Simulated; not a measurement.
**C₂H₇InSe: Born-Oppenheimer dynamics**

Aim: follow C₂H₇InSe for 20 steps with a Nosé-Hoover thermostat (1000 K) and see how far bonds stretch and how energy moves between motion and potential.

The runs use an electronic-structure code, Gaussian basis; PBE/def2-SVP.

### Step 1. The geometry

The structure was relaxed beforehand with PBE0-D4 in a triple-zeta def2 set. In takes the def2 core potential; no spin-orbit term is included.

SMILES `[CH3][In]([CH3])[SeH]`, 11 atoms, charge 0, spin multiplicity 1.

Atoms are counted from 1 here; the program's logs count them from 0.

Bond lengths: C1–In2 2.148 Å, C1–H5 1.089 Å, C1–H6 1.092 Å, C1–H7 1.091 Å, In2–C3 2.148 Å, In2–Se4 2.530 Å, C3–H8 1.090 Å, C3–H9 1.091 Å, C3–H10 1.092 Å, Se4–H11 1.469 Å. Angles: In2–C1–H5 110.5°, In2–C1–H6 109.9°, In2–C1–H7 110.0°, H5–C1–H6 109.1°, H5–C1–H7 109.2°, H6–C1–H7 108.1°, C1–In2–C3 130.7°, C1–In2–Se4 113.9°, C3–In2–Se4 115.4°, In2–C3–H8 111.4°, In2–C3–H9 109.8°, In2–C3–H10 109.1°, H8–C3–H9 109.4°, H8–C3–H10 108.8°, H9–C3–H10 108.3°, In2–Se4–H11 92.9°.

### Step 2. The run

in.yaml reads:

```yaml
crystal:
  periodic: [false, false, false]
  atoms:
    - {symbol: C, position_ang: [0.999973, 1.759064, -0.793460]}
    - {symbol: In, position_ang: [0.161422, -0.130735, -0.212668]}
    - {symbol: C, position_ang: [-1.281098, -0.616609, 1.303128]}
    - {symbol: Se, position_ang: [1.048116, -2.095272, -1.537446]}
    - {symbol: H, position_ang: [1.696013, 1.629654, -1.621413]}
    - {symbol: H, position_ang: [1.528201, 2.206329, 0.050604]}
    - {symbol: H, position_ang: [0.205021, 2.442396, -1.097433]}
    - {symbol: H, position_ang: [-1.840855, 0.265054, 1.615903]}
    - {symbol: H, position_ang: [-1.972634, -1.370572, 0.925590]}
    - {symbol: H, position_ang: [-0.762461, -1.029994, 2.170539]}
    - {symbol: H, position_ang: [0.218302, -3.059324, -0.803335]}
basis:
  gaussian: {orbitals: def2-SVP}
hamiltonian: {xc: {name: PBE}}
md: {timestep: 1 fs, n_steps: 20, ensemble: nvt_nose_hoover, temperature: 1000, initial_velocities: maxwell_boltzmann, seed: 85}
```

The run is started by

```
dft run in.yaml --threads 4 --pin off --events-out ev --progress --plain --max-ram 10444MiB
```

Log:

```text
Functional definition: PBE
  name "PBE"
  cite "Perdew, Burke & Ernzerhof, Phys. Rev. Lett. 77, 3865 (1996) doi:10.1103/PhysRevLett.77.3865"
  parent pbe
  parameter kappa = 0.804
  parameter beta = 0.06672455060314922
  exchange = pbe_x(kappa = kappa, mu = beta*pi^2/3)
  correlation = pbe_c(beta = beta)
1384 factors; their error is unknown
mean field evaluation 1: about -72673.7655 eV, gradient 7.9e1 eV
mean field evaluation 2: about -72646.2382 eV, gradient 1.1e2 eV
mean field evaluation 4: about -72689.3665 eV, gradient 1.3e1 eV
mean field evaluation 8: about -72689.8948 eV, gradient 1.2e-1 eV
mean field evaluation 16: about -72689.7809 eV, gradient 1.0e-3 eV
mean field -72689.78089401 eV, -2671.3001769516 hartree, gradient 3.3e-5 eV, S^2 0.000000; 0 other end points of the search recorded, 0 dependent functions left out
the calculation of the forces begins
reference -72689.78093853 eV, -2671.3001785878 hartree; 37, 37 occupied and 84, 84 virtual orbitals, 1384 factors
md step     0: t =     0.00 fs  T =  1000.0 K  F+E_penalty+E_count = -72689.78089401 eV  E_kin = 1.163340 eV  conserved = -72688.61755402 eV  (29 SCF iters)
these checks for a lower state are left out or cut short: starts, cluster_reference, orbital_swaps, neighbouring_geometries, increment
1384 factors; their error is unknown
mean field -72689.70356120 eV, -2671.2973350235 hartree, gradient 2.2e-5 eV, S^2 0.000000; 0 other end points of the search recorded, 0 dependent functions left out
the calculation of the forces begins
reference -72689.70360554 eV, -2671.2973366530 hartree; 37, 37 occupied and 84, 84 virtual orbitals, 1384 factors
md step     1: t =     1.00 fs  T =   937.6 K  F+E_penalty+E_count = -72689.70356120 eV  E_kin = 1.090775 eV  conserved = -72688.61278785 eV  (28 SCF iters)
these checks for a lower state are left out or cut short: starts, cluster_reference, orbital_swaps, neighbouring_geometries, increment
1384 factors; their error is unknown
mean field evaluation 32: about -72689.5330 eV, gradient 6.9e-4 eV
mean field -72689.53302193 eV, -2671.2910678209 hartree, gradient 2.3e-5 eV, S^2 0.000000; 0 other end points of the search recorded, 0 dependent functions left out
the calculation of the forces begins
reference -72689.53306596 eV, -2671.2910694389 hartree; 37, 37 occupied and 84, 84 virtual orbitals, 1384 factors
md step     2: t =     2.00 fs  T =   800.5 K  F+E_penalty+E_count = -72689.53302193 eV  E_kin = 0.931295 eV  conserved = -72688.60174382 eV  (29 SCF iters)
these checks for a lower state are left out or cut short: starts, cluster_reference, orbital_swaps, neighbouring_geometries, increment
1384 factors; their error is unknown
mean field -72689.42428304 eV, -2671.2870717403 hartree, gradient 2.5e-5 eV, S^2 0.000000; 0 other end points of the search recorded, 0 dependent functions left out
the calculation of the forces begins
reference -72689.42432677 eV, -2671.2870733472 hartree; 37, 37 occupied and 84, 84 virtual orbitals, 1384 factors
md step     3: t =     3.00 fs  T =   707.2 K  F+E_penalty+E_count = -72689.42428304 eV  E_kin = 0.822667 eV  conserved = -72688.60168090 eV  (29 SCF iters)
these checks for a lower state are left out or cut short: starts, cluster_reference, orbital_swaps, neighbouring_geometries, increment
1384 factors; their error is unknown
mean field -72689.38907225 eV, -2671.2857777677 hartree, gradient 2.5e-5 eV, S^2 0.000000; 0 other end points of the search recorded, 0 dependent functions left out
the calculation of the forces begins
reference -72689.38911579 eV, -2671.2857793677 hartree; 37, 37 occupied and 84, 84 virtual orbitals, 1384 factors
md step     4: t =     4.00 fs  T =   673.1 K  F+E_penalty+E_count = -72689.38907225 eV  E_kin = 0.782998 eV  conserved = -72688.60622800 eV  (29 SCF iters)
these checks for a lower state are left out or cut short: starts, cluster_reference, orbital_swaps, neighbouring_geometries, increment
1384 factors; their error is unknown
mean field -72689.36100838 eV, -2671.2847464395 hartree, gradient 2.5e-5 eV, S^2 0.000000; 0 other end points of the search recorded, 0 dependent functions left out
the calculation of the forces begins
reference -72689.36105186 eV, -2671.2847480372 hartree; 37, 37 occupied and 84, 84 virtual orbitals, 1384 factors
md step     5: t =     5.00 fs  T =   648.1 K  F+E_penalty+E_count = -72689.36100838 eV  E_kin = 0.753953 eV  conserved = -72688.60734499 eV  (29 SCF iters)
these checks for a lower state are left out or cut short: starts, cluster_reference, orbital_swaps, neighbouring_geometries, increment
1384 factors; their error is unknown
mean field -72689.31200143 eV, -2671.2829454672 hartree, gradient 2.3e-5 eV, S^2 0.000000; 0 other end points of the search recorded, 0 dependent functions left out
the calculation of the forces begins
reference -72689.31204493 eV, -2671.2829470659 hartree; 37, 37 occupied and 84, 84 virtual orbitals, 1384 factors
md step     6: t =     6.00 fs  T =   605.4 K  F+E_penalty+E_count = -72689.31200143 eV  E_kin = 0.704285 eV  conserved = -72688.60818617 eV  (29 SCF iters)
these checks for a lower state are left out or cut short: starts, cluster_reference, orbital_swaps, neighbouring_geometries, increment
1384 factors; their error is unknown
mean field evaluation 64: about -72689.3457 eV, gradient 2.6e-2 eV
mean field -72689.22909650 eV, -2671.2798987671 hartree, gradient 2.2e-5 eV, S^2 0.000000; 0 other end points of the search recorded, 0 dependent functions left out
the calculation of the forces begins
reference -72689.22914009 eV, -2671.2799003690 hartree; 37, 37 occupied and 84, 84 virtual orbitals, 1384 factors
md step     7: t =     7.00 fs  T =   534.4 K  F+E_penalty+E_count = -72689.22909650 eV  E_kin = 0.621739 eV  conserved = -72688.60804405 eV  (29 SCF iters)
these checks for a lower state are left out or cut short: starts, cluster_reference, orbital_swaps, neighbouring_geometries, increment
1384 factors; their error is unknown
mean field -72689.12636953 eV, -2671.2761236209 hartree, gradient 2.0e-5 eV, S^2 0.000000; 0 other end points of the search recorded, 0 dependent functions left out
the calculation of the forces begins
reference -72689.12641325 eV, -2671.2761252276 hartree; 37, 37 occupied and 84, 84 virtual orbitals, 1384 factors
md step     8: t =     8.00 fs  T =   451.3 K  F+E_penalty+E_count = -72689.12636953 eV  E_kin = 0.525023 eV  conserved = -72688.60227364 eV  (29 SCF iters)
these checks for a lower state are left out or cut short: starts, cluster_reference, orbital_swaps, neighbouring_geometries, increment
1384 factors; their error is unknown
mean field -72689.09453787 eV, -2671.2749538289 hartree, gradient 1.9e-5 eV, S^2 0.000000; 0 other end points of the search recorded, 0 dependent functions left out
the calculation of the forces begins
reference -72689.09458175 eV, -2671.2749554414 hartree; 37, 37 occupied and 84, 84 virtual orbitals, 1384 factors
md step     9: t =     9.00 fs  T =   428.6 K  F+E_penalty+E_count = -72689.09453787 eV  E_kin = 0.498579 eV  conserved = -72688.59715682 eV  (29 SCF iters)
these checks for a lower state are left out or cut short: starts, cluster_reference, orbital_swaps, neighbouring_geometries, increment
1384 factors; their error is unknown
mean field -72689.19902842 eV, -2671.2787937856 hartree, gradient 1.9e-5 eV, S^2 0.000000; 0 other end points of the search recorded, 0 dependent functions left out
the calculation of the forces begins
reference -72689.19907246 eV, -2671.2787954040 hartree; 37, 37 occupied and 84, 84 virtual orbitals, 1384 factors
md step    10: t =    10.00 fs  T =   511.3 K  F+E_penalty+E_count = -72689.19902842 eV  E_kin = 0.594777 eV  conserved = -72688.60580192 eV  (29 SCF iters)
these checks for a lower state are left out or cut short: starts, cluster_reference, orbital_swaps, neighbouring_geometries, increment
1384 factors; their error is unknown
mean field evaluation 96: about -72689.3176 eV, gradient 1.7e-5 eV
mean field -72689.31758245 eV, -2671.2831505660 hartree, gradient 1.7e-5 eV, S^2 0.000000; 0 other end points of the search recorded, 0 dependent functions left out
the calculation of the forces begins
reference -72689.31762658 eV, -2671.2831521876 hartree; 37, 37 occupied and 84, 84 virtual orbitals, 1384 factors
md step    11: t =    11.00 fs  T =   603.9 K  F+E_penalty+E_count = -72689.31758245 eV  E_kin = 0.702502 eV  conserved = -72688.61711217 eV  (29 SCF iters)
these checks for a lower state are left out or cut short: starts, cluster_reference, orbital_swaps, neighbouring_geometries, increment
1384 factors; their error is unknown
mean field -72689.29644736 eV, -2671.2823738659 hartree, gradient 1.6e-5 eV, S^2 0.000000; 0 other end points of the search recorded, 0 dependent functions left out
the calculation of the forces begins
reference -72689.29649147 eV, -2671.2823754869 hartree; 37, 37 occupied and 84, 84 virtual orbitals, 1384 factors
md step    12: t =    12.00 fs  T =   590.2 K  F+E_penalty+E_count = -72689.29644736 eV  E_kin = 0.686561 eV  conserved = -72688.61248936 eV  (29 SCF iters)
these checks for a lower state are left out or cut short: starts, cluster_reference, orbital_swaps, neighbouring_geometries, increment
1384 factors; their error is unknown
mean field -72689.19505353 eV, -2671.2786477111 hartree, gradient 1.9e-5 eV, S^2 0.000000; 0 other end points of the search recorded, 0 dependent functions left out
the calculation of the forces begins
reference -72689.19509757 eV, -2671.2786493298 hartree; 37, 37 occupied and 84, 84 virtual orbitals, 1384 factors
md step    13: t =    13.00 fs  T =   511.7 K  F+E_penalty+E_count = -72689.19505353 eV  E_kin = 0.595313 eV  conserved = -72688.60292476 eV  (29 SCF iters)
these checks for a lower state are left out or cut short: starts, cluster_reference, orbital_swaps, neighbouring_geometries, increment
1384 factors; their error is unknown
mean field -72689.14333835 eV, -2671.2767472132 hartree, gradient 1.9e-5 eV, S^2 0.000000; 0 other end points of the search recorded, 0 dependent functions left out
the calculation of the forces begins
reference -72689.14338236 eV, -2671.2767488307 hartree; 37, 37 occupied and 84, 84 virtual orbitals, 1384 factors
md step    14: t =    14.00 fs  T =   466.7 K  F+E_penalty+E_count = -72689.14333835 eV  E_kin = 0.542969 eV  conserved = -72688.60412478 eV  (29 SCF iters)
these checks for a lower state are left out or cut short: starts, cluster_reference, orbital_swaps, neighbouring_geometries, increment
1384 factors; their error is unknown
mean field -72689.13531326 eV, -2671.2764522966 hartree, gradient 1.8e-5 eV, S^2 0.000000; 0 other end points of the search recorded, 0 dependent functions left out
the calculation of the forces begins
reference -72689.13535730 eV, -2671.2764539151 hartree; 37, 37 occupied and 84, 84 virtual orbitals, 1384 factors
md step    15: t =    15.00 fs  T =   458.9 K  F+E_penalty+E_count = -72689.13531326 eV  E_kin = 0.533884 eV  conserved = -72688.60578416 eV  (29 SCF iters)
these checks for a lower state are left out or cut short: starts, cluster_reference, orbital_swaps, neighbouring_geometries, increment
1384 factors; their error is unknown
mean field evaluation 128: about -72689.1402 eV, gradient 1.7e-1 eV
mean field -72689.14023197 eV, -2671.2766330561 hartree, gradient 1.7e-5 eV, S^2 0.000000; 0 other end points of the search recorded, 0 dependent functions left out
the calculation of the forces begins
reference -72689.14027610 eV, -2671.2766346776 hartree; 37, 37 occupied and 84, 84 virtual orbitals, 1384 factors
md step    16: t =    16.00 fs  T =   464.6 K  F+E_penalty+E_count = -72689.14023197 eV  E_kin = 0.540430 eV  conserved = -72688.60481417 eV  (29 SCF iters)
these checks for a lower state are left out or cut short: starts, cluster_reference, orbital_swaps, neighbouring_geometries, increment
1384 factors; their error is unknown
mean field -72689.15907971 eV, -2671.2773256976 hartree, gradient 1.6e-5 eV, S^2 0.000000; 0 other end points of the search recorded, 0 dependent functions left out
the calculation of the forces begins
reference -72689.15912396 eV, -2671.2773273240 hartree; 37, 37 occupied and 84, 84 virtual orbitals, 1384 factors
md step    17: t =    17.00 fs  T =   479.8 K  F+E_penalty+E_count = -72689.15907971 eV  E_kin = 0.558155 eV  conserved = -72688.60666848 eV  (29 SCF iters)
these checks for a lower state are left out or cut short: starts, cluster_reference, orbital_swaps, neighbouring_geometries, increment
1384 factors; their error is unknown
mean field -72689.16271006 eV, -2671.2774591107 hartree, gradient 1.6e-5 eV, S^2 0.000000; 0 other end points of the search recorded, 0 dependent functions left out
the calculation of the forces begins
reference -72689.16275448 eV, -2671.2774607430 hartree; 37, 37 occupied and 84, 84 virtual orbitals, 1384 factors
md step    18: t =    18.00 fs  T =   481.1 K  F+E_penalty+E_count = -72689.16271006 eV  E_kin = 0.559642 eV  conserved = -72688.60961488 eV  (29 SCF iters)
these checks for a lower state are left out or cut short: starts, cluster_reference, orbital_swaps, neighbouring_geometries, increment
1384 factors; their error is unknown
mean field -72689.11753175 eV, -2671.2757988382 hartree, gradient 1.5e-5 eV, S^2 0.000000; 0 other end points of the search recorded, 0 dependent functions left out
the calculation of the forces begins
reference -72689.11757630 eV, -2671.2758004753 hartree; 37, 37 occupied and 84, 84 virtual orbitals, 1384 factors
md step    19: t =    19.00 fs  T =   445.8 K  F+E_penalty+E_count = -72689.11753175 eV  E_kin = 0.518560 eV  conserved = -72688.60635137 eV  (29 SCF iters)
these checks for a lower state are left out or cut short: starts, cluster_reference, orbital_swaps, neighbouring_geometries, increment
1384 factors; their error is unknown
mean field evaluation 160: about -72689.0787 eV, gradient 1.5e-5 eV
mean field -72689.07866565 eV, -2671.2743705356 hartree, gradient 1.5e-5 eV, S^2 0.000000; 0 other end points of the search recorded, 0 dependent functions left out
the calculation of the forces begins
reference -72689.07871031 eV, -2671.2743721768 hartree; 37, 37 occupied and 84, 84 virtual orbitals, 1384 factors
1384 factors; their error is unknown
mean field -72689.07866565 eV, -2671.2743705356 hartree, gradient 1.5e-5 eV, S^2 0.000000; 1 other end points of the search recorded, 0 dependent functions left out
the calculation of the forces begins
reference -72689.07871031 eV, -2671.2743721768 hartree; 37, 37 occupied and 84, 84 virtual orbitals, 1384 factors
md step    20: t =    20.00 fs  T =   418.9 K  F+E_penalty+E_count = -72689.07866565 eV  E_kin = 0.487279 eV  conserved = -72688.59960037 eV  (29 SCF iters)
Total energy: -72689.07871031 eV, -2671.2743721768 hartree
Atom 0 at     0.944377     1.736953    -0.670757 Å, force    -1.160370     2.195492    -1.253999 eV/Å
Atom 1 at     0.188993    -0.127733    -0.247582 Å, force    -1.314796    -0.799866     1.088568 eV/Å
Atom 2 at    -1.317441    -0.675132     1.337682 Å, force     1.468870     0.136700    -2.602672 eV/Å
Atom 3 at     1.013880    -2.092085    -1.522053 Å, force     0.444098    -0.905140     0.084796 eV/Å
Atom 4 at     1.745963     1.604434    -1.414148 Å, force     0.357521     0.359249     0.199508 eV/Å
Atom 5 at     1.219970     2.137199     0.309400 Å, force     0.667552     0.318377     0.202135 eV/Å
Atom 6 at     0.163086     2.494016    -1.090393 Å, force     0.970199    -1.105709     0.450979 eV/Å
Atom 7 at    -1.875092     0.214608     1.307950 Å, force    -1.598977     1.410786     0.186101 eV/Å
Atom 8 at    -1.742012    -1.551644     0.897194 Å, force    -0.871855    -0.935451    -0.103576 eV/Å
Atom 9 at    -0.818030    -0.805773     2.238658 Å, force     1.071010    -0.505563     2.317032 eV/Å
Atom 10 at     1.014865    -2.640143    -0.110956 Å, force    -0.033252    -0.168875    -0.568873 eV/Å
Dipole moment:    -0.085996     0.350104     0.230670 e Å
```

It took 25 s on 4 threads of Arm Neoverse V2, shared host.

### Step 3. Frames and traces

Step by step, with energies from the first frame:

| time (fs) | T (K) | potential (meV) | conserved (meV) | C1–H7 (Å) |
| --- | --- | --- | --- | --- |
| 0.0 | 1000 | 0.0 | 0.00 | 1.091 |
| 1.0 | 938 | 77.3 | 4.77 | 1.050 |
| 2.0 | 801 | 247.9 | 15.81 | 1.030 |
| 3.0 | 707 | 356.6 | 15.87 | 1.043 |
| 4.0 | 673 | 391.8 | 11.33 | 1.082 |
| 5.0 | 648 | 419.9 | 10.21 | 1.129 |
| 6.0 | 605 | 468.9 | 9.37 | 1.170 |
| 7.0 | 534 | 551.8 | 9.51 | 1.192 |
| 8.0 | 451 | 654.5 | 15.28 | 1.192 |
| 9.0 | 429 | 686.4 | 20.40 | 1.168 |
| 10.0 | 511 | 581.9 | 11.75 | 1.126 |
| 11.0 | 604 | 463.3 | 0.44 | 1.077 |
| 12.0 | 590 | 484.4 | 5.06 | 1.038 |
| 13.0 | 512 | 585.8 | 14.63 | 1.026 |
| 14.0 | 467 | 637.6 | 13.43 | 1.048 |
| 15.0 | 459 | 645.6 | 11.77 | 1.092 |
| 16.0 | 465 | 640.7 | 12.74 | 1.142 |
| 17.0 | 480 | 621.8 | 10.89 | 1.180 |
| 18.0 | 481 | 618.2 | 7.94 | 1.199 |
| 19.0 | 446 | 663.4 | 11.20 | 1.194 |
| 20.0 | 419 | 702.2 | 17.95 | 1.166 |

Positions (Å) and forces (eV/Å) at 20.0 fs:

```xyz
11

C     0.944    1.737   -0.671   -1.160    2.195   -1.254
In    0.189   -0.128   -0.248   -1.315   -0.800    1.089
C    -1.317   -0.675    1.338    1.469    0.137   -2.603
Se    1.014   -2.092   -1.522    0.444   -0.905    0.085
H     1.746    1.604   -1.414    0.358    0.359    0.200
H     1.220    2.137    0.309    0.668    0.318    0.202
H     0.163    2.494   -1.090    0.970   -1.106    0.451
H    -1.875    0.215    1.308   -1.599    1.411    0.186
H    -1.742   -1.552    0.897   -0.872   -0.935   -0.104
H    -0.818   -0.806    2.239    1.071   -0.506    2.317
H     1.015   -2.640   -0.111   -0.033   -0.169   -0.569
```

### Step 4. Summary of results

| quantity | value |
| --- | --- |
| length | 20 steps of 1.0 fs |
| temperature, first and last frame | 1000, 419 K |
| temperature, second half | mean 494 K, from 419 to 604 K |
| swing of the potential | 702 meV |
| largest change of the conserved energy | 20.40 meV |
| range of C1–H7 | 1.026 to 1.199 Å |

In words: From 1000 K at the start the temperature swings between 419 and 1000 K: with 11 atoms it has no steady value yet; energy flows between kinetic and potential parts, and any thermostat adds or takes heat. The conserved energy moves by 20.40 meV, 2.9 % of the potential's swing, so the step is short enough for this stretch. C1–H7 swings most, by 0.17 Å; no bond breaks. A run of 20 fs gives no averages.
